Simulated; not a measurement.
# Ba5Sn3: a trial structure relaxed

Aim: relax Ba5Sn3 from this start, structure reported for this formula (I4/mcm, No. 140), and see where it ends.

Program: an electronic-structure code. Level of theory: DFT PBE, scalar-relativistic, plane waves, PAW. These are calculated values, not measurements.

### Step 1. Starting point

The structure is tetragonal, space group I4/mcm (No. 140). Conventional cell: a = 9.020 Å, b = 9.020 Å, c = 16.780 Å, α = 90.00°, β = 90.00°, γ = 90.00°. Ba (site symmetry 4/m) is surrounded by 4 Sn at 3.61 Å. Ba (site symmetry m) is surrounded by 5 Sn at 3.58 to 3.78 Å and 4 Ba at 4.05 to 4.24 Å. Around Sn (site symmetry m2m) lie 1 Sn at 2.98 Å. Sn (site symmetry 422) has 10 Ba at 3.78 to 4.20 Å as nearest neighbours.

Structure file:

```
Ba Sn
1.0
    -4.51000    4.51000    8.39000
     4.51000   -4.51000    8.39000
     4.51000    4.51000   -8.39000
Ba Sn
10 6
Direct
  0.00000 0.00000 0.00000
  0.50000 0.50000 0.00000
  0.81380 0.31380 0.83240
  0.31380 0.48140 0.50000
  0.48140 0.98140 0.16760
  0.98140 0.81380 0.50000
  0.68620 0.51860 0.50000
  0.18620 0.68620 0.16760
  0.01860 0.18620 0.50000
  0.51860 0.01860 0.83240
  0.88320 0.38320 0.26640
  0.38320 0.11680 0.50000
  0.11680 0.61680 0.73360
  0.61680 0.88320 0.50000
  0.25000 0.25000 0.00000
  0.75000 0.75000 0.00000
```

### Step 2. Probe: one point at the start

input.yaml

```yaml
crystal:
  lattice:
    - [-4.51, 4.51, 8.39]
    - [4.51, -4.51, 8.39]
    - [4.51, 4.51, -8.39]
  atoms:
    - { symbol: Ba, position: [0.0, 0.0, 0.0] }
    - { symbol: Ba, position: [0.5, 0.5, 0.0] }
    - { symbol: Ba, position: [0.8138, 0.3138, 0.8324] }
    - { symbol: Ba, position: [0.3138, 0.4814, 0.5] }
    - { symbol: Ba, position: [0.4814, 0.9814, 0.1676] }
    - { symbol: Ba, position: [0.9814, 0.8138, 0.5] }
    - { symbol: Ba, position: [0.6862, 0.5186, 0.5] }
    - { symbol: Ba, position: [0.1862, 0.6862, 0.1676] }
    - { symbol: Ba, position: [0.0186, 0.1862, 0.5] }
    - { symbol: Ba, position: [0.5186, 0.0186, 0.8324] }
    - { symbol: Sn, position: [0.8832, 0.3832, 0.2664] }
    - { symbol: Sn, position: [0.3832, 0.1168, 0.5] }
    - { symbol: Sn, position: [0.1168, 0.6168, 0.7336] }
    - { symbol: Sn, position: [0.6168, 0.8832, 0.5] }
    - { symbol: Sn, position: [0.25, 0.25, 0.0] }
    - { symbol: Sn, position: [0.75, 0.75, 0.0] }
basis:
  ecutwfc: 420
kpoints:
  mp_grid: { grid: [4, 4, 4] }
hamiltonian:
  xc: pbe
scf:
  occupations: { method: gaussian, width: 0.1 }
  lower_state_search: "off"
output:
  forces: true
  stress: true
  eigenvalues: true
```

The run is started by

```bash
dft run input.yaml --threads 1 --pin off --max-ram 2560MiB --backend cpu --events-out ev --progress --plain --runs-dir out
```

The program printed, shortened:

```text
[...]
SCF converged after 8 iterations
Free energy (F): -95650.564989 eV
[...]
E sigma→0 (E₀):  -95650.545432 eV
Entropy (-TS):   -0.039113 eV (-2.445 meV/atom)
Fermi energy:    7.833426 eV
[...]
--- Forces (eV/Å), atoms counted from 1 ---
  atom   1  Ba     0.00000000     0.00000000    -0.00000000
  atom   2  Ba     0.00000000    -0.00000000    -0.00000000
  atom   3  Ba     0.26662834     0.26662834    -0.13750068
  atom   4  Ba    -0.26662834     0.26662834    -0.13750068
  atom   5  Ba    -0.26662834    -0.26662834    -0.13750068
  atom   6  Ba     0.26662834    -0.26662834    -0.13750068
  atom   7  Ba     0.26662834    -0.26662834     0.13750068
  atom   8  Ba    -0.26662834    -0.26662834     0.13750068
[...]
--- Stress (GPa, compression-positive) ---
        0.489990       0.000000       0.000000
        0.000000       0.489990       0.000000
        0.000000       0.000000       0.725287
  P = ⅓ Tr σ = 0.5684 GPa (5.684 kbar)
--- Band table (eV; the first three rows and the last of 13) ---
[...]
```

Wall time 45 s (1 thread of Intel Xeon 6975P-C (Granite Rapids), shared host); peak memory 1.4 GiB.

From the probe: pressure 0.6 GPa, largest force 0.40 eV/Å, gap on this mesh none (metal). The gap decides the next run's mesh: 6×6×6 points.

### Step 3. Full relaxation

Edit input.yaml of step 2 so:

```diff
@@ -25,3 +25,3 @@
 kpoints:
-  mp_grid: { grid: [4, 4, 4] }
+  mp_grid: { grid: [6, 6, 6] }
 hamiltonian:
@@ -30,3 +30,2 @@
   occupations: { method: gaussian, width: 0.1 }
-  lower_state_search: "off"
 output:
@@ -35 +34,6 @@
   eigenvalues: true
+relax:
+  adjacent_minimum: "off"
+  f_tol: 0.01
+  max_steps: 80
+  cell: { stress_tol: 0.05 }
```

The run is started by

```bash
dft run input.yaml --threads 1 --pin off --max-ram 2560MiB --backend cpu --events-out ev --progress --plain --runs-dir out
```

The program printed:

```text
Warning: RAYON_NUM_THREADS=1 ignored (pool sized by the plan → 1); use --threads N
Engine: dft, x86_64-unknown-linux-gnu
Pseudopotentials: kind: paw
Pseudopotential: Ba, paw, valence charge 10, recommended cutoff 420 eV (normal), Ba.paw
Pseudopotential: Sn, paw, valence charge 14, recommended cutoff 420 eV (normal), Sn.paw
Functional definition: PBE
  parameter kappa = 0.804
  parameter beta = 0.06672455060314922
  exchange = pbe_x(kappa = kappa, mu = beta*pi^2/3)
  correlation = pbe_c(beta = beta)
Crystal: 16 atoms, lattice volume = 682.614 Å³
Basis set: ecut = 420 eV, 13297 PW (Γ), exchange–correlation on 144×144×144 points (8 copies of the dense FFT grid, shifted against one another)
Bands: 111, of which v1, the nominal top of the filled ones, is band 92 counted from 1 (91 counted from 0)
Symmetry: 16 space group operations
Space group: I4/mcm (ITA 140), of the structure as read, at distance tolerance 8.8e-5 Å
k-points: 30 of 216
Non-local potential: Ba, projectors of the file, l = 0: 3, l = 1: 2, l = 2: 2, l = 3: 2
Non-local potential: Sn, projectors of the file, l = 0: 2, l = 1: 2, l = 2: 2, l = 3: 2
PAW form: soft (Blöchl's): semilocal exchange-correlation on the pseudo side does not see the compensation charge
PAW one-centre angular grid: Ba, 194 points (default); XC on 64 Gauss nodes
PAW one-centre angular grid: Sn, 590 points (default); XC on 64 Gauss nodes
Initial density: superposition of atomic densities (neutral atoms: chi_scale 0, normalization atom), corrected by the library's trained network
Initial wavefunctions: pseudopotential atomic-orbital guess
Functional: x = pbe(κ = 0.804, μ = 0.2195149727645171), c = pbe(β = 0.06672455060314922)
SCF iter   1: F=—  HF=-95650.602854 eV  |F-HF|=—  |Δ(HF+E_count)|=         —  Δρ=2.58e-3  dr2=3.05e-1  ethr=1.77e-3  ⟨swp⟩=12.4  Hψ=18337  notcnv=0
preconditioner: auto → Kerker (q_TF=auto, 2.193 Å⁻¹)  [metal: Δε(μ)=0.009 eV  Ē_g=10.170 eV  σ=0.100 eV  W_gap=0.05  n_scr=120 (ndim 8)  ℏωp=14.5 eV  f_vac=0.000  D(μ)=7.12/eV (n_scr^D=30)]
SCF iter   2: F=—  HF=-95650.583139 eV  |F-HF|=—  |Δ(HF+E_count)|=   1.97e-2  Δρ=1.67e-3  dr2=1.27e-1  ethr=1.66e-4  ⟨swp⟩=1.1  Hψ=3845  notcnv=0
SCF iter   3: F=—  HF=-95650.566890 eV  |F-HF|=—  |Δ(HF+E_count)|=   1.62e-2  Δρ=6.26e-4  dr2=5.81e-3  ethr=6.90e-5  ⟨swp⟩=2.0  Hψ=3494  notcnv=0
SCF iter   4: F=—  HF=-95650.565686 eV  |F-HF|=—  |Δ(HF+E_count)|=   1.20e-3  Δρ=2.50e-4  dr2=1.15e-3  ethr=3.16e-6  ⟨swp⟩=2.2  Hψ=5475  notcnv=0
SCF iter   5: F=—  HF=-95650.565516 eV  |F-HF|=—  |Δ(HF+E_count)|=   1.70e-4  Δρ=1.04e-4  dr2=8.24e-5  ethr=6.27e-7  ⟨swp⟩=3.0  Hψ=6149  notcnv=0
SCF iter   6: F=—  HF=-95650.565597 eV  |F-HF|=—  |Δ(HF+E_count)|=   8.05e-5  Δρ=1.91e-5  dr2=3.65e-6  ethr=4.48e-8  ⟨swp⟩=2.0  Hψ=5793  notcnv=0
SCF iter   7: F=—  HF=-95650.565598 eV  |F-HF|=—  |Δ(HF+E_count)|=   1.56e-6  Δρ=7.89e-6  dr2=4.82e-7  ethr=1.98e-9  ⟨swp⟩=2.0  Hψ=5842  notcnv=0
SCF iter   8: F=-95650.565598 eV  HF=-95650.565598 eV  |F-HF|=5.10e-8  |Δ(HF+E_count)|=   5.71e-8  Δρ=2.32e-6  dr2=7.17e-8  ethr=5.43e-11  ⟨swp⟩=13.5  Hψ=19253  notcnv=0
SCF 1 converged in 8 iterations: F = -95650.565598 eV  dr2 = 7.17e-8
relax step   1: F+E_penalty+E_count = -95650.56559807 eV  Δ(F+E_penalty+E_count) = +0.000e0 eV  max|allowed force component| = 2.632e-1 eV/Å  Δτ_max = 0.0000 Å  P = +0.577 GPa  Ω = 682.614 Å³  (8 SCF iters, dr2 threshold 1.00e-7 eV, accepted)
[... 15 lines left out ...]
relax step   2: F+E_penalty+E_count = -95650.86741916 eV  Δ(F+E_penalty+E_count) = -3.018e-1 eV  max|allowed force component| = 6.662e-2 eV/Å  Δτ_max = 0.1480 Å  P = +0.153 GPa  Ω = 700.625 Å³  energy of the carried Pulay correction = -7.091e-4 eV  (8 SCF iters, dr2 threshold 1.60e-6 eV, accepted)
[... 12 lines left out ...]
relax step   3: F+E_penalty+E_count = -95650.88527422 eV  Δ(F+E_penalty+E_count) = -1.786e-2 eV  max|allowed force component| = 8.157e-3 eV/Å  Δτ_max = 0.0318 Å  P = +0.057 GPa  Ω = 705.182 Å³  energy of the carried Pulay correction = -8.856e-4 eV  (7 SCF iters, dr2 threshold 2.77e-7 eV, accepted)
[... 12 lines left out ...]
relax step   4: F+E_penalty+E_count = -95650.88726290 eV  Δ(F+E_penalty+E_count) = -1.989e-3 eV  max|allowed force component| = 3.112e-3 eV/Å  Δτ_max = 0.0016 Å  P = -0.035 GPa  Ω = 708.726 Å³  energy of the carried Pulay correction = -1.022e-3 eV  (7 SCF iters, dr2 threshold 5.85e-8 eV, accepted)
[... 11 lines left out ...]
relax step   5: F+E_penalty+E_count = -95650.88825362 eV  Δ(F+E_penalty+E_count) = -9.907e-4 eV  max|allowed force component| = 3.118e-3 eV/Å  Δτ_max = 0.0000 Å  P = -0.036 GPa  Ω = 708.726 Å³  stress off target by 3.96e-2 GPa  SCF on the basis re-selected at this cell (its energy is not comparable with the rows above)  (6 SCF iters)
basis re-selected at this cell: Δ(F+E_penalty+E_count) = -9.907e-4 eV, ΔP = -0.000 GPa vs the last step (what re-selecting the basis moved, of the pressure what is left beyond the Pulay correction that the steps carried, after the strain that the cell walked since its last selection, with what the two solves' SCF thresholds leave and, on support functions, any second-order correction that the steps lacked; it is no measure of the basis error at this ecutwfc). This SCF's stress stands 3.96e-2 GPa from its target on what of the cell is left free (relax.cell.stress_tol is 5.00e-2 GPa) and its largest allowed force component is 3.12e-3 eV/Å (relax.f_tol is 1.00e-2 eV/Å): within both
SCF converged after 6 iterations
Free energy (F): -95650.888254 eV
Harris-Foulkes:  -95650.888254 eV  (|F-HF|=1.46e-11)
Internal energy: -95650.858294 eV  (E = F + TS)
E sigma→0 (E₀):  -95650.873274 eV
Entropy (-TS):   -0.029960 eV (-1.872 meV/atom)
Fermi energy:    7.534643 eV
--- Per-component energies (eV) ---
  E_band       = -1329.615995
  E_kinetic    = 2801.008653
  E_local      = -11260.558588  (includes V_loc(G=0)·N_el)
  E_nonlocal   = 376.198112
  E_hartree    = 5591.290990
  E_xc         = -3969.914530
  E_vxc        = -1925.537661  (∫ρ·V_xc dr)
  E_paw        = -77083.966309  (= ΣΔE_a)
  E_vpaw       = -2503.308676  (= ΣTr[D̂ρ^β])
  E_aug_tail   = -0.000020  (compensation charges beyond the density's cutoff)
  E_ewald      = -12104.916604
  E_smearing   = -0.029960  (= −TS)
  E_closure    = -0.000000  (closes the sum)
  Σ components = -95650.888254   (vs F -95650.888254, Δ=0.00e0)
--- Forces (eV/Å), atoms counted from 1 ---
  atom   1  Ba     0.00000000     0.00000000    -0.00000000
  atom   2  Ba     0.00000000     0.00000000     0.00000000
  atom   3  Ba     0.00311760     0.00311760     0.00166468
  atom   4  Ba    -0.00311760     0.00311760     0.00166468
  atom   5  Ba    -0.00311760    -0.00311760     0.00166468
  atom   6  Ba     0.00311760    -0.00311760     0.00166468
  atom   7  Ba     0.00311760    -0.00311760    -0.00166468
  atom   8  Ba    -0.00311760    -0.00311760    -0.00166468
  atom   9  Ba    -0.00311760     0.00311760    -0.00166468
  atom  10  Ba     0.00311760     0.00311760    -0.00166468
  atom  11  Sn    -0.00284793    -0.00284793     0.00000000
  atom  12  Sn     0.00284793    -0.00284793     0.00000000
  atom  13  Sn     0.00284793     0.00284793     0.00000000
  atom  14  Sn    -0.00284793     0.00284793    -0.00000000
  atom  15  Sn    -0.00000000    -0.00000000     0.00000000
  atom  16  Sn     0.00000000     0.00000000    -0.00000000
  max |Σ_I F_I| component: 5.64e-18 eV/Å
--- Stress (GPa, compression-positive) ---
       -0.039621       0.000000       0.000000
        0.000000      -0.039621       0.000000
        0.000000      -0.000000      -0.027421
  P = ⅓ Tr σ = -0.0356 GPa (-0.356 kbar)
--- Band table (eV; the first three rows and the last of 30) ---
  k-point 0: bands = ["-20.8844", "-20.8465", "-20.8366", "-20.8366", "-20.8346", "-20.8297", "-20.8213", "-20.8213", "-20.8194", "-20.8151", "-13.1043", "-13.1033", "-13.0007", "-12.9995", "-12.9993", "-12.9993", "-12.9122", "-12.9122", "-12.9115", "-12.9104", "-12.8938", "-12.8938", "-12.8900", "-12.8892", "-12.8835", "-12.8828", "-12.8819", "-12.8819", "-12.8657", "-12.8657", "-12.7464", "-12.7462", "-12.7433", "-12.7433", "-12.7428", "-12.7428", "-12.7384", "-12.7381", "-12.7355", "-12.7354", "-6.3757", "-6.3451", "-6.3451", "-6.3014", "-6.2629", "-6.2502", "-6.2424", "-6.2384", "-6.2384", "-6.1604", "-6.1604", "-6.1473", "-6.0837", "-6.0738", "-6.0738", "-6.0676", "-5.9860", "-5.9645", "-5.9645", "-5.9475", "-5.9475", "-5.9412", "-5.9341", "-5.9321", "-5.8891", "-5.8847", "-5.8530", "-5.8530", "-5.8428", "-5.8428", "0.1241", "0.3398", "1.4576", "1.6219", "2.1077", "2.1077", "5.5302", "5.5557", "5.8031", "6.1194", "6.1194", "6.2130", "6.4606", "6.4606", "6.5241", "6.8867", "6.8896", "6.8896", "6.9803", "7.0030", "7.2194", "7.2194", "7.2661", "7.4720", "8.1294", "8.1294", "8.2818", "8.5779", "8.6543", "8.7304", "8.7304", "9.0783", "9.1618", "9.1898", "9.2495", "9.2495", "9.3077", "9.3186", "9.6192", "9.6192", "9.6960"]
[... 3 lines left out ...]
--- Relaxed structure (4 steps of the walk, 4 accepted, 1 SCFs on fresh bases) ---
  F+E_penalty+E_count = -95650.88825362 eV   max|allowed force component| = 3.118e-3 eV/Å   (the final SCF, on the basis selected at the relaxed cell)
  cell:  # Å, volume = 708.7256 Å³
    - [-4.521182748876587, 4.521182748876587, 8.667902432394305]
    - [4.521182748876587, -4.521182748876587, 8.667902432394305]
    - [4.521182748876587, 4.521182748876587, -8.667902432394305]
  atoms:
    - { symbol: Ba, position: [-5.506375641064787e-19, -1.7576444598683668e-19, -4.905654231104732e-19] }
    - { symbol: Ba, position: [0.5, 0.5, -4.905654231104731e-19] }
    - { symbol: Ba, position: [0.8214005732667164, 0.3214005732667164, 0.8575099287009518] }
    - { symbol: Ba, position: [0.32140057326671645, 0.4638906445657648, 0.5] }
    - { symbol: Ba, position: [0.4638906445657648, 0.9638906445657649, 0.1424900712990484] }
    - { symbol: Ba, position: [0.9638906445657649, 0.8214005732667164, 0.5] }
    - { symbol: Ba, position: [0.6785994267332836, 0.5361093554342352, 0.5] }
    - { symbol: Ba, position: [0.17859942673328363, 0.6785994267332837, 0.1424900712990483] }
    - { symbol: Ba, position: [0.03610935543423521, 0.17859942673328352, 0.5] }
    - { symbol: Ba, position: [0.5361093554342352, 0.03610935543423521, 0.8575099287009518] }
    - { symbol: Sn, position: [0.8845737019950303, 0.38457370199503027, 0.26914740399006054] }
    - { symbol: Sn, position: [0.3845737019950302, 0.11542629800496976, 0.5] }
    - { symbol: Sn, position: [0.1154262980049697, 0.6154262980049698, 0.7308525960099396] }
    - { symbol: Sn, position: [0.6154262980049697, 0.8845737019950302, 0.5] }
    - { symbol: Sn, position: [0.25, 0.25, -4.905654231104732e-19] }
    - { symbol: Sn, position: [0.7500000000000001, 0.7500000000000001, -4.905654231104734e-19] }
```

It took 9.7 min on 1 thread of Intel Xeon 6975P-C (Granite Rapids), shared host; peak memory 1.9 GiB.

Relaxation path:

| step | E - E(step 1) (eV/cell) | largest force component (eV/Å) | pressure (GPa) | volume (Å³) |
| --- | --- | --- | --- | --- |
| 1 | 0.0000 | 0.2632 | 0.58 | 682.61 |
| 2 | -0.3018 | 0.0666 | 0.15 | 700.62 |
| 3 | -0.3197 | 0.0082 | 0.06 | 705.18 |
| 4 | -0.3217 | 0.0031 | -0.04 | 708.73 |
| 5 | -0.3227 | 0.0031 | -0.04 | 708.73 |

Step 1 is the start. Step 5 repeats the geometry before it on a plane-wave basis chosen anew for that cell, so its energy need not be comparable with the rows above.

Lengths and angles in the start's conventional setting:

|  | before | after | change |
| --- | --- | --- | --- |
| a (Å) | 9.020 | 9.042 | +0.2 % |
| b (Å) | 9.020 | 9.042 | +0.2 % |
| c (Å) | 16.780 | 17.336 | +3.3 % |
| volume (Å³/atom) | 42.66 | 44.30 | +3.8 % |
| shortest distance (Å) | 2.980 | 2.952 | -0.9 % |
| space group (0.01 Å) | I4/mcm | I4/mcm | same |

Forces and stress were held to the start's 16 operations: a distortion of lower symmetry was not tested.

### Step 4. Results

Formation energies count from the elements, computed with the same settings in runs not shown here.

```
                          quantity                                                                       value
               cell (conventional)  a = 9.042 Å, b = 9.042 Å, c = 17.336 Å, α = 90.00°, β = 90.00°, γ = 90.00°
                       space group                                                            I4/mcm (No. 140)
                            volume                                                               44.30 Å³/atom
                   gap on the mesh                                                                none (metal)
formation energy from the elements                                                              -0.638 eV/atom
```

The space group stayed I4/mcm, and from the first guess the volume went from 42.66 to 44.30 Å³/atom. With -0.64 eV/atom it lies under the elements, which doesn't yet make it stable against other compounds of them.
